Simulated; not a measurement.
Run this with the program, Python API and show what comes out.

The script, `drho_sc2co.py`:
```python
# -*- coding: utf-8 -*-
"""Density of Sc2CO less that of its sublattices."""

import warnings

import dft as az
import numpy as np

FILLING = "methfessel_paxton"
WIDTH_EV = 0.15
XC = "pbesol"
VDW = "d3bj"
CUTOFF = 460
KMESH = (6, 6, 6)

vectors0 = np.array([
    [1.62139, 0.93611, 5.29006],
    [-1.62139, 0.93611, 5.29006],
    [0.0, -1.87222, 5.29006],
])
sites = [
    ("Sc", (0.24641, 0.24641, 0.24641)),
    ("Sc", (0.75359, 0.75359, 0.75359)),
    ("C", (0.5, 0.5, 0.5)),
    ("O", (0.0, 0.0, 0.0)),
]


def make_crystal(cell):
    crystal = az.Crystal(lattice=az.Lattice.of(cell))
    for symbol, position in sites:
        crystal = crystal.atom(symbol, position)
    return crystal

warnings.simplefilter("ignore", az.DeckWarning)

# same cell, cutoff and mesh for the crystal and its parts
def solve(crystal):
    return (
        crystal.calculation()
        .occupations(FILLING, width=WIDTH_EV)
        .functional(XC, dispersion=VDW)
        .basis(CUTOFF, grid_basis="typed")
        .kpoints(*KMESH)
        .density()
        .run(threads=1)
    )


whole = solve(make_crystal(vectors0))
difference = whole.density().channels[0].density_e_per_ang3.copy()
binding = whole.report["free_energy_ev"]
for element in ["Sc", "C", "O"]:
    part = az.Crystal(lattice=az.Lattice.of(vectors0))
    for symbol, position in sites:
        if symbol == element:
            part = part.atom(symbol, position)
    alone = solve(part)
    difference -= alone.density().channels[0].density_e_per_ang3
    binding -= alone.report["free_energy_ev"]
    print(f"{element} sublattice: {alone.report['n_electrons']:g} electrons, {alone.report['n_iterations']} iterations")

voxel = abs(np.linalg.det(vectors0)) / difference.size
print(f"energy of the crystal less its unpolarised sublattices: {binding / len(sites):.4f} eV/atom")
print(f"net charge of the difference {difference.sum() * voxel:.5f} e, charge moved {0.5 * np.abs(difference).sum() * voxel:.3f} e")
print(f"extremes {difference.min():.4f} and {difference.max():.4f} e/A^3")
for (symbol, position) in sites:
    index = tuple(int(round(p * n)) % n for p, n in zip(position, difference.shape))
    print(f"  change of the pseudo-density at the grid point nearest {symbol}: {difference[index]:+.4f} e/A^3")
```

```console
$ python drho_sc2co.py
Sc sublattice: 22 electrons, 5 iterations
C sublattice: 4 electrons, 6 iterations
O sublattice: 6 electrons, 9 iterations
energy of the crystal less its unpolarised sublattices: -5.2481 eV/atom
net charge of the difference -0.00000 e, charge moved 1.063 e
extremes -0.1888 and 0.2656 e/A^3
  change of the pseudo-density at the grid point nearest Sc: -0.0731 e/A^3
  change of the pseudo-density at the grid point nearest Sc: -0.0731 e/A^3
  change of the pseudo-density at the grid point nearest C: +0.2655 e/A^3
  change of the pseudo-density at the grid point nearest O: -0.0803 e/A^3
```

The run is spin-unpolarised. Dispersion corrections can be off by several per cent in the lattices of metals, and by several GPa in the pressure at a fixed cell. The mesh is modest for a metal, so energies can be off by several to tens of meV an atom and pressures by half a GPa or more; differences at equal mesh fare better. Grid values close to the nuclei reflect the PAW or pseudopotential construction, not the all-electron fields. This cell is a computed structure, which may not be the phase found in nature. Charge moved counts every rearrangement, bonding and polarisation too, and is no transfer between atoms; the bare sublattices are artificial references. Values near the nuclei depend on the potentials. The whole script took 3.8 s on 1 thread of Arm Neoverse V2, with other jobs on the host, peak memory 0.41 GiB.

(A comment or docstring line of the script was reworded after the run, the code is as it ran; lines on the test bed's own set-up are left out of the output.)
